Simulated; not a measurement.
# TiRh: fixed spin moment, part 4 of 4

Does TiRh want a moment, and how stiff is it? The total moment is held at a row of values. The runs shown use PAW.

DFT PBE; a Materials Project cell. Earlier steps stand in the parts before.

## (11) Field of 300 T on the spins, PAW

Contents of input.yaml:

```yaml
crystal:
  lattice:
    - [3.115202, 0.0, 0.0]
    - [0.0, 3.115202, 0.0]
    - [0.0, 0.0, 3.115202]
  atoms:
    - { symbol: Ti, position: [0.5, 0.5, 0.5], spin: 0.05 }
    - { symbol: Rh, position: [0.0, 0.0, 0.0], spin: 0.05 }
magnetization:
  spin_polarized: true
  magnetic_field: 300
kpoints:
  mp_grid: { grid: [12, 12, 12] }
scf:
  occupations: { method: fermi_dirac, width: 0.05 }
  convergence: { dr2_threshold: 1.0e-10 }
  lower_state_search: "off"
hamiltonian:
  xc: pbe
  pseudopotentials: { kind: paw }
output:
  forces: true
  stress: true
  eigenvalues: true
  write_density: true
  write_potential: true
  elf: true
  volumetric_format: npy
```

Run with:

```
dft run input.yaml --threads 1 --pin off --max-ram 3072MiB --backend cpu --events-out ev --progress --plain --runs-dir out
```

Output, cut to the lines that bear on the results:

```text
[...]
Pseudopotentials: kind: paw
Pseudopotential: Ti, paw, valence charge 12, recommended cutoff 420 eV (normal)
Pseudopotential: Rh, paw, valence charge 17, recommended cutoff 420 eV (normal)
Functional definition: PBE
[...]
Crystal: 2 atoms, lattice volume = 30.231 Å³
Basis set: ecut = 420 eV, 619 PW (Γ), exchange–correlation on 48×48×48 points (8 copies of the dense FFT grid, shifted against one another)
[...]
--- Stress (GPa, compression-positive) ---
       -0.978034       0.000000       0.000000
        0.000000      -0.978034       0.000000
        0.000000       0.000000      -0.978034
  P = ⅓ Tr σ = -0.9780 GPa (-9.780 kbar)
--- Band table (eV; the first three rows and the last of 168) ---
  k-point 0 ↑: bands = ["-60.5616", "-39.2843", "-28.4295", "-28.4295", "-28.4295", "-15.4289", "-15.4289", "-15.4289", "10.8373", "13.1747", "13.1747", "15.9809", "15.9809", "15.9809", "19.0621", "19.0621", "20.7076", "20.7076", "20.7076"]
[...]
```

Wall time 12 s (1 thread of Arm Neoverse V2, shared host); peak memory 0.36 GiB.

In short: total moment 0.12 μB; site moments Ti1 0.06, Rh2 0.04 μB; pressure -0.98 GPa; no gap.

Density in a lattice plane of the grid's cell (edges 3.12 and 3.12 Å, at 0.000 of the third edge), which holds Rh.

Ten even steps from '0' (0.17 e/Å³) to '9' (15.14 e/Å³):
```
987532100000000000123578
765431000000000000013456
544321000000000000012344
222110000000000000001122
111000000000000000000011
000000000000000000000000
000000000000000000000000
000000000000000000000000
000000000000000000000000
000000000000000000000000
000000000000000000000000
000000000000000000000000
000000000000000000000000
000000000000000000000000
111000000000000000000011
222110000000000000001122
544321000000000000012344
765431000000000000013456
987532100000000000123578
997642100000000000124679
```
Columns run along the first of these edges and rows up along the second, over one cell in 24 and 20 even steps from the bottom left corner. Atoms in the plane (fractional): Rh at (0.00, 0.00).

ELF in the same plane.

Ten even steps from '0' (0.21) to '9' (0.78):
```
999986410001210001468999
999875310012221001357899
888764210012221001246788
766542111122322111124566
443221011223332211012234
111100112222322221100111
000001122222222222110000
000112222221112222221100
111222322211111222322211
222223332211011223332222
111222322211111222322211
000112222221112222221100
000001122222222222110000
111100112222322221100111
443221011223332211012234
766542111122322111124566
888764210012221001246788
999875310012221001357899
999986410001210001468999
999986410001210001468999
```
Columns run along the first of these edges and rows up along the second, over one cell in 24 and 20 even steps from the bottom left corner. Atoms in the plane (fractional): Rh at (0.00, 0.00).

Both are smooth fields of the valence electrons: close to the nuclei they are not physical.

Spin density (up less down) in a lattice plane of the grid's cell (edges 3.12 and 3.12 Å, at 0.000 of the third edge), which holds Rh.

Ten even steps from ' ' (0.00 e/Å³) to '@' (0.05 e/Å³):
```
**++++++++==::..                  ..::==++++++++
%%**==::--::....                  ....::--::==**
@@**--......                          ......--**
##++--....                              ....--++
----::..                                  ..::--
......                                      ....
                                                
                                                
                                                
                                                
                                                
                                                
                                                
......                                      ....
----::..                                  ..::--
##++--....                              ....--++
@@**--......                          ......--**
%%**==::--::....                  ....::--::==**
**++++++++==::..                  ..::==++++++++
****##@@%%**--::..              ..::--**%%@@##**
```
Columns run along the first of these edges and rows up along the second, over one cell in 24 and 20 even steps from the bottom left corner. Atoms in the plane (fractional): Rh at (0.00, 0.00).

## (12) Field of 600 T on the spins, PAW

Changes to input.yaml since step 11:

```diff
@@ -10,3 +10,3 @@
   spin_polarized: true
-  magnetic_field: 300
+  magnetic_field: 600
 kpoints:
@@ -24,5 +24 @@
   eigenvalues: true
-  write_density: true
-  write_potential: true
-  elf: true
-  volumetric_format: npy
```

Run with:

```
dft run input.yaml --threads 1 --pin off --max-ram 3072MiB --backend cpu --events-out ev --progress --plain --runs-dir out
```

Output, cut to the lines that bear on the results:

```text
[...]
Pseudopotentials: kind: paw
Pseudopotential: Ti, paw, valence charge 12, recommended cutoff 420 eV (normal)
Pseudopotential: Rh, paw, valence charge 17, recommended cutoff 420 eV (normal)
Functional definition: PBE
[...]
Crystal: 2 atoms, lattice volume = 30.231 Å³
Basis set: ecut = 420 eV, 619 PW (Γ), exchange–correlation on 48×48×48 points (8 copies of the dense FFT grid, shifted against one another)
[...]
--- Stress (GPa, compression-positive) ---
       -0.945860       0.000000       0.000000
        0.000000      -0.945860       0.000000
        0.000000       0.000000      -0.945860
  P = ⅓ Tr σ = -0.9459 GPa (-9.459 kbar)
--- Band table (eV; the first three rows and the last of 168) ---
  k-point 0 ↑: bands = ["-60.5972", "-39.3229", "-28.4655", "-28.4655", "-28.4655", "-15.4680", "-15.4680", "-15.4680", "10.8082", "13.1365", "13.1365", "15.9509", "15.9509", "15.9509", "19.0206", "19.0206", "20.6691", "20.6691", "20.6691"]
[...]
```

It took 9.3 s on 1 thread of Arm Neoverse V2, shared host; peak memory 0.36 GiB.

Read from it: total moment 0.23 μB; site moments Ti1 0.11, Rh2 0.08 μB; pressure -0.95 GPa; no gap.

## (13) Side by side

The reference is each method's run without spin polarisation. Energies of runs in a field hold the field's term.

```
                              run  method  energy from the method's reference (meV/atom)  total moment (μB)  largest site moment (μB)  cycles   time
free moments from the typed start     PAW                                            0.0               0.00                      0.00      20   14 s
             no spin polarisation     PAW                                            0.0                  –                         –       6  2.9 s
        total moment held at 0 μB     PAW                                            0.0               0.00                      0.00      10  3.4 s
      total moment held at 0.1 μB     PAW                                            0.4               0.10                      0.05      11    7 s
      total moment held at 0.3 μB     PAW                                            3.4               0.30                      0.15      11  6.8 s
      total moment held at 0.6 μB     PAW                                           14.0               0.60                      0.29      11  9.3 s
        total moment held at 1 μB     PAW                                           46.5               1.00                      0.49      10  6.4 s
      total moment held at 1.6 μB     PAW                                          200.1               1.60                      0.78      10  5.6 s
      total moment held at 2.4 μB     PAW                                          555.8               2.40                      1.10      10  6.5 s
      field of 300 T on the spins     PAW                                           -0.5               0.12                      0.06      18   12 s
      field of 600 T on the spins     PAW                                           -2.0               0.23                      0.11      18  9.3 s
```

## (14) Summary of results

What follows sums up all 4 parts.

| quantity | value |
| --- | --- |
| free moment (PAW) | 0.00 μB/cell |
| gain by magnetism (PAW) | 0.0 meV/atom |
| moment in 300 T (PAW) | 0.116 μB/cell |

**Reading.** By PAW the moments die away or gain nothing: the crystal is non-magnetic at this level. Among the values held (PAW) the energy is lowest at 0.00 μB (-0.0 meV/atom) and highest at 2.40 μB (+555.8). A field of 300 T moves the moment from 0.000 to 0.116 μB a cell, 0.39 μB per 1000 T if taken as linear, which it needn't be. Spin fluctuations and temperature are left out. Other magnetic orders may lie lower; this is the state that the run reached. The k mesh (12×12×12) wasn't tested for convergence.
